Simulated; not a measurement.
# ZrC4: one candidate of a structure search

The task: take a trial cell of ZrC4 to zero force and stress.

Computed with an electronic-structure code (DFT PBE, scalar-relativistic, plane waves, PAW, unless a step's input says otherwise).

## 1. The system as given

Symmetry: I4/m, No. 87, tetragonal system. The conventional cell has a = 5.774 Å, b = 5.774 Å, c = 3.608 Å, α = 90.00°, β = 90.00°, γ = 90.00°. Around Zr (site symmetry 4/m) lie 12 C at 2.58 Å. Around C (site symmetry m) lie 9 C at 2.54 to 2.60 Å and 3 Zr at 2.58 Å.

Structure file:

```
CELL_PARAMETERS angstrom
-2.88677 2.88677 1.80394
2.88677 -2.88677 1.80394
2.88677 2.88677 -1.80394
ATOMIC_POSITIONS crystal
Zr 0.00000 0.00000 0.00000
C 0.59819 0.80284 0.40103
C 0.80284 0.40181 0.20465
C 0.19716 0.59819 0.79535
C 0.40181 0.19716 0.59897
```

The cell is invented: species swapped into a database cell of LuAg4 (I4/m, No. 87), with Zr on the Lu sites and C on the Ag sites. Lengths come from tabulated atomic sizes and are only a guess.

## 2. Probe: one point on a coarse mesh

The input, input.yaml:

```yaml
crystal:
  lattice:
    - [-2.88677355, 2.88677355, 1.80394294]
    - [2.88677355, -2.88677355, 1.80394294]
    - [2.88677355, 2.88677355, -1.80394294]
  atoms:
    - { symbol: Zr, position: [0.0, 0.0, 0.0] }
    - { symbol: C, position: [0.59819122, 0.80284347, 0.40103468] }
    - { symbol: C, position: [0.80284347, 0.40180878, 0.20465225] }
    - { symbol: C, position: [0.19715653, 0.59819122, 0.79534775] }
    - { symbol: C, position: [0.40180878, 0.19715653, 0.59896532] }
basis:
  ecutwfc: 420
kpoints:
  mp_grid: { grid: [6, 6, 6] }
hamiltonian:
  xc: pbe
scf:
  occupations: { method: gaussian, width: 0.1 }
  lower_state_search: "off"
output:
  forces: true
  stress: true
  eigenvalues: true
```

On the command line:

```console
$ dft run input.yaml --threads 1 --pin off --max-ram 2560MiB --backend cpu --events-out ev --progress --plain --runs-dir out
```

Log, cut to the lines that bear on the results:

```text
Warning: RAYON_NUM_THREADS=1 ignored (pool sized by the plan → 1); use --threads N
[...]
Pseudopotentials: kind: paw
Pseudopotential: Zr, paw, valence charge 12, recommended cutoff 420 eV (normal), Zr.paw
Pseudopotential: C, paw, valence charge 4, recommended cutoff 420 eV (normal), C.paw
Functional definition: PBE
[...]
Crystal: 5 atoms, lattice volume = 60.132 Å³
Basis set: ecut = 420 eV, 1223 PW (Γ), exchange–correlation on 60×60×60 points (8 copies of the dense FFT grid, shifted against one another)
Bands: 19, of which v1, the nominal top of the filled ones, is band 14 counted from 1 (13 counted from 0)
Symmetry: 8 space group operations
Space group: I4/m (ITA 87), of the structure as read, at distance tolerance 3.9e-5 Å
k-points: 36 of 216
[...]
SCF iter   1: F=—  HF=-5173.597053 eV  |F-HF|=—  |Δ(HF+E_count)|=         —  Δρ=3.80e-3  dr2=5.45e-3  ethr=1.77e-3  ⟨swp⟩=5.3  Hψ=2808  notcnv=0
[...]
SCF iter   6: F=-5173.596286 eV  HF=-5173.596286 eV  |F-HF|=3.42e-9  |Δ(HF+E_count)|=   3.38e-8  Δρ=5.07e-6  dr2=1.62e-8  ethr=3.57e-10  ⟨swp⟩=5.4  Hψ=2542  notcnv=0
[...]
SCF converged after 6 iterations
Free energy (F): -5173.596286 eV
[...]
E sigma→0 (E₀):  -5173.590695 eV
Entropy (-TS):   -0.011180 eV (-2.236 meV/atom)
Fermi energy:    9.154885 eV
[...]
--- Forces (eV/Å), atoms counted from 1 ---
  atom   1  Zr     0.00000000    -0.00000000     0.00000000
  atom   2  C      0.36362928     0.54805649     0.00000000
  atom   3  C     -0.54805649     0.36362928    -0.00000000
  atom   4  C      0.54805649    -0.36362928    -0.00000000
  atom   5  C     -0.36362928    -0.54805649     0.00000000
[...]
--- Stress (GPa, compression-positive) ---
      -25.956068       0.000002       0.000000
       -0.000002     -25.956068       0.000000
        0.000000       0.000000     -30.566743
  P = ⅓ Tr σ = -27.4930 GPa (-274.930 kbar)
--- Band table (eV; the first three rows and the last of 36) ---
  k-point 0: bands = ["-39.7910", "-17.7607", "-17.7607", "-17.7297", "-4.1088", "1.0362", "1.8579", "1.8579", "4.9639", "6.5338", "6.9195", "6.9195", "8.0610", "8.0610", "8.2791", "8.5199", "8.6088", "12.3692", "12.8143"]
[...]
```

Run time: 1.9 s. Hardware: 1 thread of Arm Neoverse V2, shared host; peak memory 0.33 GiB.

Read-out: pressure -27.5 GPa, largest force 0.66 eV/Å, gap on this mesh none (metal). A guess like this is first relaxed loosely on the coarse mesh.

## 3. Rough relaxation on the coarse mesh

input.yaml, as its differences from that of step 2:

```diff
@@ -24 +24,6 @@
   eigenvalues: true
+relax:
+  adjacent_minimum: "off"
+  f_tol: 0.04
+  max_steps: 70
+  cell: { stress_tol: 0.4 }
```

On the command line:

```console
$ dft run input.yaml --threads 1 --pin off --max-ram 2560MiB --backend cpu --events-out ev --progress --plain --runs-dir out
```

Log:

```text
Warning: RAYON_NUM_THREADS=1 ignored (pool sized by the plan → 1); use --threads N
Engine: dft, aarch64-unknown-linux-gnu
[... 4 set-up lines as earlier in the session ...]
  parameter kappa = 0.804
  parameter beta = 0.06672455060314922
  exchange = pbe_x(kappa = kappa, mu = beta*pi^2/3)
  correlation = pbe_c(beta = beta)
Crystal: 5 atoms, lattice volume = 60.132 Å³
Basis set: ecut = 420 eV, 1223 PW (Γ), exchange–correlation on 60×60×60 points (8 copies of the dense FFT grid, shifted against one another)
Bands: 19, of which v1, the nominal top of the filled ones, is band 14 counted from 1 (13 counted from 0)
[... 2 set-up lines as earlier in the session ...]
k-points: 36 of 216
Non-local potential: Zr, projectors of the file, l = 0: 3, l = 1: 2, l = 2: 2, l = 3: 2
Non-local potential: C, projectors of the file, l = 0: 2, l = 1: 2, l = 2: 1
PAW form: soft (Blöchl's): semilocal exchange-correlation on the pseudo side does not see the compensation charge
PAW one-centre angular grid: Zr, 590 points (default); XC on 64 Gauss nodes
PAW one-centre angular grid: C, 110 points (default); XC on 64 Gauss nodes
Initial density: superposition of atomic densities (neutral atoms: chi_scale 0, normalization atom), corrected by the library's trained network
Initial wavefunctions: pseudopotential atomic-orbital guess
Functional: x = pbe(κ = 0.804, μ = 0.2195149727645171), c = pbe(β = 0.06672455060314922)
SCF iter   1: F=—  HF=-5173.597053 eV  |F-HF|=—  |Δ(HF+E_count)|=         —  Δρ=3.80e-3  dr2=5.45e-3  ethr=1.77e-3  ⟨swp⟩=5.3  Hψ=2808  notcnv=0
preconditioner: auto → Kerker (q_TF=auto, 2.402 Å⁻¹)  [metal: Δε(μ)=0.042 eV  Ē_g=6.644 eV  σ=0.100 eV  W_gap=0.23  n_scr=16 (ndim 8)  ℏωp=21.4 eV  f_vac=0.000  D(μ)=2.27/eV (n_scr^D=16)]
SCF iter   2: F=—  HF=-5173.596028 eV  |F-HF|=—  |Δ(HF+E_count)|=   1.02e-3  Δρ=2.07e-3  dr2=1.70e-3  ethr=1.95e-5  ⟨swp⟩=1.9  Hψ=1152  notcnv=0
SCF iter   3: F=—  HF=-5173.596284 eV  |F-HF|=—  |Δ(HF+E_count)|=   2.55e-4  Δρ=2.92e-4  dr2=3.20e-5  ethr=6.07e-6  ⟨swp⟩=2.1  Hψ=982  notcnv=0
SCF iter   4: F=—  HF=-5173.596286 eV  |F-HF|=—  |Δ(HF+E_count)|=   2.20e-6  Δρ=7.81e-5  dr2=4.90e-6  ethr=1.14e-7  ⟨swp⟩=2.1  Hψ=1110  notcnv=0
SCF iter   5: F=—  HF=-5173.596286 eV  |F-HF|=—  |Δ(HF+E_count)|=   3.22e-7  Δρ=2.34e-5  dr2=3.13e-7  ethr=1.75e-8  ⟨swp⟩=2.4  Hψ=916  notcnv=0
SCF iter   6: F=-5173.596286 eV  HF=-5173.596286 eV  |F-HF|=3.41e-9  |Δ(HF+E_count)|=   3.38e-8  Δρ=5.07e-6  dr2=1.61e-8  ethr=3.57e-10  ⟨swp⟩=5.4  Hψ=2541  notcnv=0
SCF 1 converged in 6 iterations: F = -5173.596286 eV  dr2 = 1.61e-8
relax step   1: F+E_penalty+E_count = -5173.59628554 eV  Δ(F+E_penalty+E_count) = +0.000e0 eV  max|allowed force component| = 5.481e-1 eV/Å  Δτ_max = 0.0000 Å  P = -27.493 GPa  Ω = 60.132 Å³  (6 SCF iters, dr2 threshold 1.00e-7 eV, accepted)
Crystal: 5 atoms, lattice volume = 52.683 Å³
Basis set: ecut = 420 eV, 1021 PW (Γ), exchange–correlation on 60×60×60 points (8 copies of the dense FFT grid, shifted against one another)
Initial density: handed on by an earlier stage of this run
Initial wavefunctions: those handed on with the density
iter 1 solved again at ethr=6.45e-4 eV; its pass at ethr=3.10e-3 eV (dr2=1.81e-1 eV) is discarded
SCF iter   1: F=—  HF=-5174.867278 eV  |F-HF|=—  |Δ(HF+E_count)|=         —  Δρ=1.50e-2  dr2=1.81e-1  ethr=6.45e-4  ⟨swp⟩=1.0  Hψ=4444  notcnv=0
preconditioner: auto → Kerker (q_TF=auto, 2.455 Å⁻¹)  [metal: Δε(μ)=0.043 eV  Ē_g=7.260 eV  σ=0.100 eV  W_gap=0.23  n_scr=16 (ndim 8)  ℏωp=22.9 eV  f_vac=0.000  D(μ)=1.57/eV (n_scr^D=16)]
SCF iter   2: F=—  HF=-5174.834739 eV  |F-HF|=—  |Δ(HF+E_count)|=   3.25e-2  Δρ=7.84e-3  dr2=5.17e-2  ethr=6.45e-4  ⟨swp⟩=1.1  Hψ=687  notcnv=0
SCF iter   3: F=—  HF=-5174.820525 eV  |F-HF|=—  |Δ(HF+E_count)|=   1.42e-2  Δρ=1.42e-3  dr2=1.25e-3  ethr=1.85e-4  ⟨swp⟩=2.1  Hψ=910  notcnv=0
SCF iter   4: F=—  HF=-5174.820290 eV  |F-HF|=—  |Δ(HF+E_count)|=   2.35e-4  Δρ=3.25e-4  dr2=4.09e-5  ethr=4.46e-6  ⟨swp⟩=2.3  Hψ=959  notcnv=0
SCF iter   5: F=—  HF=-5174.820295 eV  |F-HF|=—  |Δ(HF+E_count)|=   5.25e-6  Δρ=5.03e-5  dr2=1.01e-6  ethr=1.46e-7  ⟨swp⟩=2.2  Hψ=1047  notcnv=0
SCF iter   6: F=-5174.820296 eV  HF=-5174.820296 eV  |F-HF|=1.37e-8  |Δ(HF+E_count)|=   3.27e-7  Δρ=8.39e-6  dr2=4.14e-8  ethr=1.79e-9  ⟨swp⟩=5.1  Hψ=3116  notcnv=0
SCF 2 converged in 6 iterations: F = -5174.820296 eV  dr2 = 4.14e-8
relax step   2: F+E_penalty+E_count = -5174.82029553 eV  Δ(F+E_penalty+E_count) = -1.224e0 eV  max|allowed force component| = 7.341e-1 eV/Å  Δτ_max = 0.0457 Å  P = -16.333 GPa  Ω = 52.683 Å³  energy of the carried Pulay correction = +1.430e-2 eV  (6 SCF iters, dr2 threshold 5.00e-7 eV, accepted)
Crystal: 5 atoms, lattice volume = 48.593 Å³
Basis set: ecut = 420 eV, 933 PW (Γ), exchange–correlation on 60×60×60 points (8 copies of the dense FFT grid, shifted against one another)
iter 1 solved again at ethr=4.44e-4 eV; its pass at ethr=3.10e-3 eV (dr2=1.24e-1 eV) is discarded
SCF iter   1: F=—  HF=-5175.543335 eV  |F-HF|=—  |Δ(HF+E_count)|=         —  Δρ=1.68e-2  dr2=1.25e-1  ethr=4.44e-4  ⟨swp⟩=1.0  Hψ=4465  notcnv=0
preconditioner: auto → Kerker (q_TF=auto, 2.489 Å⁻¹)  [metal: Δε(μ)=0.043 eV  Ē_g=12.604 eV  σ=0.100 eV  W_gap=0.24  n_scr=16 (ndim 8)  ℏωp=27.2 eV  f_vac=0.000  D(μ)=2.54/eV (n_scr^D=16)]
SCF iter   2: F=—  HF=-5175.521906 eV  |F-HF|=—  |Δ(HF+E_count)|=   2.14e-2  Δρ=8.79e-3  dr2=3.53e-2  ethr=4.44e-4  ⟨swp⟩=1.0  Hψ=684  notcnv=0
SCF iter   3: F=—  HF=-5175.512974 eV  |F-HF|=—  |Δ(HF+E_count)|=   8.93e-3  Δρ=1.15e-3  dr2=5.57e-4  ethr=1.26e-4  ⟨swp⟩=2.4  Hψ=999  notcnv=0
SCF iter   4: F=—  HF=-5175.512926 eV  |F-HF|=—  |Δ(HF+E_count)|=   4.84e-5  Δρ=2.18e-4  dr2=1.08e-5  ethr=1.99e-6  ⟨swp⟩=2.5  Hψ=1020  notcnv=0
SCF iter   5: F=—  HF=-5175.512924 eV  |F-HF|=—  |Δ(HF+E_count)|=   1.74e-6  Δρ=3.10e-5  dr2=4.71e-7  ethr=3.87e-8  ⟨swp⟩=2.2  Hψ=1176  notcnv=0
SCF iter   6: F=-5175.512924 eV  HF=-5175.512924 eV  |F-HF|=1.02e-8  |Δ(HF+E_count)|=   8.59e-8  Δρ=5.94e-6  dr2=2.35e-8  ethr=1.68e-9  ⟨swp⟩=2.3  Hψ=2369  notcnv=0
SCF 3 converged in 6 iterations: F = -5175.512924 eV  dr2 = 2.35e-8
relax step   3: F+E_penalty+E_count = -5175.51292390 eV  Δ(F+E_penalty+E_count) = -6.926e-1 eV  max|allowed force component| = 1.051e0 eV/Å  Δτ_max = 0.0710 Å  P = -7.683 GPa  Ω = 48.593 Å³  energy of the carried Pulay correction = +2.298e-2 eV  (6 SCF iters, dr2 threshold 5.00e-7 eV, accepted)
[... from here on, the SCF cycles and remarks between the steps are left out ...]
relax step   4: F+E_penalty+E_count = -5176.36225919 eV  Δ(F+E_penalty+E_count) = -8.493e-1 eV  max|allowed force component| = 1.497e0 eV/Å  Δτ_max = 0.1090 Å  P = -2.885 GPa  Ω = 45.725 Å³  energy of the carried Pulay correction = +2.948e-2 eV  (6 SCF iters, dr2 threshold 5.00e-7 eV, accepted)
relax step   5: F+E_penalty+E_count = -5177.48779541 eV  Δ(F+E_penalty+E_count) = -1.126e0 eV  max|allowed force component| = 1.562e0 eV/Å  Δτ_max = 0.1670 Å  P = +9.878 GPa  Ω = 42.410 Å³  energy of the carried Pulay correction = +3.744e-2 eV  (6 SCF iters, dr2 threshold 5.00e-7 eV, accepted)
relax step   6: F+E_penalty+E_count = -5178.15944068 eV  Δ(F+E_penalty+E_count) = -6.716e-1 eV  max|allowed force component| = 3.377e0 eV/Å  Δτ_max = 0.1952 Å  P = +32.890 GPa  Ω = 41.950 Å³  energy of the carried Pulay correction = +3.858e-2 eV  (7 SCF iters, dr2 threshold 5.00e-7 eV, accepted)
relax step   7: F+E_penalty+E_count = -5178.75230060 eV  Δ(F+E_penalty+E_count) = -5.929e-1 eV  max|allowed force component| = 1.568e0 eV/Å  Δτ_max = 0.1058 Å  P = -4.360 GPa  Ω = 45.858 Å³  energy of the carried Pulay correction = +2.917e-2 eV  (6 SCF iters, dr2 threshold 5.00e-7 eV, accepted)
relax step   8: F+E_penalty+E_count = -5179.04390618 eV  Δ(F+E_penalty+E_count) = -2.916e-1 eV  max|allowed force component| = 1.611e0 eV/Å  Δτ_max = 0.0623 Å  P = -4.770 GPa  Ω = 48.118 Å³  energy of the carried Pulay correction = +2.404e-2 eV  (7 SCF iters, dr2 threshold 5.00e-7 eV, accepted)
relax step   9: F+E_penalty+E_count = -5179.11827526 eV  Δ(F+E_penalty+E_count) = -7.437e-2 eV  max|allowed force component| = 2.670e0 eV/Å  Δτ_max = 0.0831 Å  P = +6.402 GPa  Ω = 49.489 Å³  energy of the carried Pulay correction = +2.102e-2 eV  (6 SCF iters, dr2 threshold 5.00e-7 eV, accepted)
relax step  10: F+E_penalty+E_count = -5179.40538336 eV  Δ(F+E_penalty+E_count) = -2.871e-1 eV  max|allowed force component| = 3.902e-1 eV/Å  Δτ_max = 0.0728 Å  P = -0.461 GPa  Ω = 49.123 Å³  energy of the carried Pulay correction = +2.182e-2 eV  (6 SCF iters, dr2 threshold 5.00e-7 eV, accepted)
relax step  11: F+E_penalty+E_count = -5179.41357919 eV  Δ(F+E_penalty+E_count) = -8.196e-3 eV  max|allowed force component| = 2.715e-2 eV/Å  Δτ_max = 0.0143 Å  P = +0.285 GPa  Ω = 49.486 Å³  energy of the carried Pulay correction = +2.103e-2 eV  (5 SCF iters, dr2 threshold 5.00e-7 eV, accepted)
Initial wavefunctions: pseudopotential atomic-orbital guess (no wavefunctions were taken with the density)
iter 1 solved again at ethr=8.01e-8 eV; its pass at ethr=3.10e-3 eV (dr2=2.24e-5 eV) is discarded
SCF iter   1: F=—  HF=-5179.404183 eV  |F-HF|=—  |Δ(HF+E_count)|=         —  Δρ=5.05e-4  dr2=1.82e-5  ethr=8.01e-8  ⟨swp⟩=3.7  Hψ=4932  notcnv=0
preconditioner: auto → Kerker (q_TF=auto, 2.481 Å⁻¹)  [metal: Δε(μ)=0.023 eV  Ē_g=9.105 eV  σ=0.100 eV  W_gap=0.13  n_scr=16 (ndim 8)  ℏωp=23.6 eV  f_vac=0.000  D(μ)=2.02/eV (n_scr^D=16)]
SCF iter   2: F=—  HF=-5179.404211 eV  |F-HF|=—  |Δ(HF+E_count)|=   2.82e-5  Δρ=2.69e-4  dr2=4.28e-6  ethr=6.49e-8  ⟨swp⟩=2.2  Hψ=1056  notcnv=0
SCF iter   3: F=—  HF=-5179.404229 eV  |F-HF|=—  |Δ(HF+E_count)|=   1.76e-5  Δρ=3.13e-5  dr2=6.47e-8  ethr=1.53e-8  ⟨swp⟩=2.0  Hψ=1049  notcnv=0
SCF iter   4: F=—  HF=-5179.404228 eV  |F-HF|=—  |Δ(HF+E_count)|=   1.13e-6  Δρ=2.68e-6  dr2=2.87e-9  ethr=1.14e-11  ⟨swp⟩=3.0  Hψ=2880  notcnv=0
SCF iter   5: F=-5179.404228 eV  HF=-5179.404228 eV  |F-HF|=1.82e-11  |Δ(HF+E_count)|=  4.18e-10  Δρ=4.51e-7  dr2=1.25e-10  ethr=1.02e-11  ⟨swp⟩=2.3  Hψ=2427  notcnv=0
SCF 12 converged in 5 iterations: F = -5179.404228 eV  dr2 = 1.25e-10
relax step  12: F+E_penalty+E_count = -5179.40422779 eV  Δ(F+E_penalty+E_count) = +9.351e-3 eV  max|allowed force component| = 2.831e-2 eV/Å  Δτ_max = 0.0000 Å  P = -0.034 GPa  Ω = 49.486 Å³  stress off target by 4.59e-2 GPa  SCF on the basis re-selected at this cell (its energy is not comparable with the rows above)  (5 SCF iters)
basis re-selected at this cell: Δ(F+E_penalty+E_count) = +9.351e-3 eV, ΔP = -0.318 GPa vs the last step (what re-selecting the basis moved, of the pressure what is left beyond the Pulay correction that the steps carried, after the strain that the cell walked since its last selection, with what the two solves' SCF thresholds leave and, on support functions, any second-order correction that the steps lacked; it is no measure of the basis error at this ecutwfc). This SCF's stress stands 4.59e-2 GPa from its target on what of the cell is left free (relax.cell.stress_tol is 4.00e-1 GPa) and its largest allowed force component is 2.83e-2 eV/Å (relax.f_tol is 4.00e-2 eV/Å): within both
SCF converged after 5 iterations
Free energy (F): -5179.404228 eV
Harris-Foulkes:  -5179.404228 eV  (|F-HF|=1.82e-11)
Internal energy: -5179.394124 eV  (E = F + TS)
E sigma→0 (E₀):  -5179.399176 eV
Entropy (-TS):   -0.010103 eV (-2.021 meV/atom)
Fermi energy:    12.422184 eV
--- Per-component energies (eV) ---
  E_band       = -49.063908
  E_kinetic    = 674.765657
  E_local      = -879.990688  (includes V_loc(G=0)·N_el)
  E_nonlocal   = 188.750348
  E_hartree    = 247.778357
  E_xc         = -352.105172
  E_vxc        = -426.760040  (∫ρ·V_xc dr)
  E_paw        = -3346.534239  (= ΣΔE_a)
  E_vpaw       = -101.385871  (= ΣTr[D̂ρ^β])
  E_aug_tail   = 0.000045  (compensation charges beyond the density's cutoff)
  E_ewald      = -1712.058433
  E_smearing   = -0.010103  (= −TS)
  E_closure    = 0.000000  (closes the sum)
  Σ components = -5179.404228   (vs F -5179.404228, Δ=0.00e0)
--- Forces (eV/Å), atoms counted from 1 ---
  atom   1  Zr    -0.00000000     0.00000000     0.00000000
  atom   2  C      0.02830900    -0.02176418     0.00000000
  atom   3  C      0.02176418     0.02830900     0.00000000
  atom   4  C     -0.02176418    -0.02830900    -0.00000000
  atom   5  C     -0.02830900     0.02176418     0.00000000
  max |Σ_I F_I| component: 6.94e-18 eV/Å
--- Stress (GPa, compression-positive) ---
       -0.045859      -0.000000       0.000000
        0.000000      -0.045859       0.000000
        0.000000       0.000000      -0.009333
  P = ⅓ Tr σ = -0.0337 GPa (-0.337 kbar)
--- Band table (eV; the first three rows and the last of 36) ---
  k-point 0: bands = ["-37.0736", "-15.0835", "-15.0835", "-14.9398", "-6.2293", "3.4590", "4.4497", "5.0843", "5.0843", "6.1099", "6.8824", "10.4288", "11.2718", "11.2718", "11.3622", "11.4750", "11.4750", "16.7714", "18.0354"]
  k-point 1: bands = ["-37.0727", "-15.1141", "-15.0802", "-14.9423", "-6.1121", "3.4449", "3.7570", "4.3385", "4.9011", "6.7599", "8.1100", "10.1698", "10.3844", "11.5608", "11.7616", "12.0329", "12.9351", "16.3355", "17.2759"]
  k-point 2: bands = ["-37.0709", "-15.1743", "-15.0736", "-14.9471", "-5.8637", "2.4647", "3.4741", "4.1368", "4.5257", "7.4343", "9.3493", "10.0281", "10.7168", "12.3658", "12.5334", "13.0457", "14.2916", "15.5676", "15.7562"]
  k-point 35: bands = ["-37.0666", "-15.1620", "-15.1620", "-14.9611", "-5.8332", "3.1979", "3.2371", "3.2371", "4.0593", "8.1547", "9.3773", "10.8566", "12.4263", "12.4263", "12.9845", "12.9845", "14.3459", "15.1326", "16.0333"]
--- Relaxed structure (11 steps of the walk, 11 accepted, 1 SCFs on fresh bases) ---
  F+E_penalty+E_count = -5179.40422779 eV   max|allowed force component| = 2.831e-2 eV/Å   (the final SCF, on the basis selected at the relaxed cell)
  cell:  # Å, volume = 49.4855 Å³
    - [-2.6800953926366216, 2.6800953926366216, 1.722334695971209]
    - [2.6800953926366216, -2.6800953926366216, 1.722334695971209]
    - [2.6800953926366216, 2.6800953926366216, -1.722334695971209]
  atoms:
    - { symbol: Zr, position: [9.91520008682956e-19, 8.412897043370558e-19, 1.8328097130200118e-18] }
    - { symbol: C, position: [0.5766546325606722, 0.889582230943069, 0.4662368635037412] }
    - { symbol: C, position: [0.889582230943069, 0.42334536743932777, 0.3129275983823969] }
    - { symbol: C, position: [0.110417769056931, 0.5766546325606723, 0.6870724016176031] }
    - { symbol: C, position: [0.42334536743932777, 0.11041776905693095, 0.5337631364962588] }
```

Wall time 28 s (1 thread of Arm Neoverse V2, shared host); peak memory 0.34 GiB.

Step by step:

| step | E - E(step 1) (eV/cell) | largest force component (eV/Å) | pressure (GPa) | volume (Å³) |
| --- | --- | --- | --- | --- |
| 1 | 0.0000 | 0.5481 | -27.49 | 60.13 |
| 2 | -1.2240 | 0.7341 | -16.33 | 52.68 |
| 3 | -1.9166 | 1.0510 | -7.68 | 48.59 |
| 4 | -2.7660 | 1.4969 | -2.89 | 45.73 |
| 5 | -3.8915 | 1.5624 | 9.88 | 42.41 |
| 6 | -4.5632 | 3.3771 | 32.89 | 41.95 |
| 7 | -5.1560 | 1.5677 | -4.36 | 45.86 |
| 8 | -5.4476 | 1.6106 | -4.77 | 48.12 |
| 9 | -5.5220 | 2.6703 | 6.40 | 49.49 |
| 10 | -5.8091 | 0.3902 | -0.46 | 49.12 |
| 11 | -5.8173 | 0.0272 | 0.28 | 49.49 |
| 12 | -5.8079 | 0.0283 | -0.03 | 49.49 |

Step 1 is the start. Step 12 repeats the geometry before it on a plane-wave basis chosen anew for that cell, so its energy need not be comparable with the rows above.

Lengths and angles in the start's conventional setting:

|  | before | after | change |
| --- | --- | --- | --- |
| a (Å) | 5.774 | 5.360 | -7.2 % |
| b (Å) | 5.774 | 5.360 | -7.2 % |
| c (Å) | 3.608 | 3.445 | -4.5 % |
| volume (Å³/atom) | 12.03 | 9.90 | -17.7 % |
| shortest distance (Å) | 2.543 | 1.441 | -43.3 % |
| space group (0.01 Å) | I4/m | I4/m | same |

The run keeps the 8 symmetry operations of the start, so it could not have lowered the symmetry.

[end of part 1 of 2]
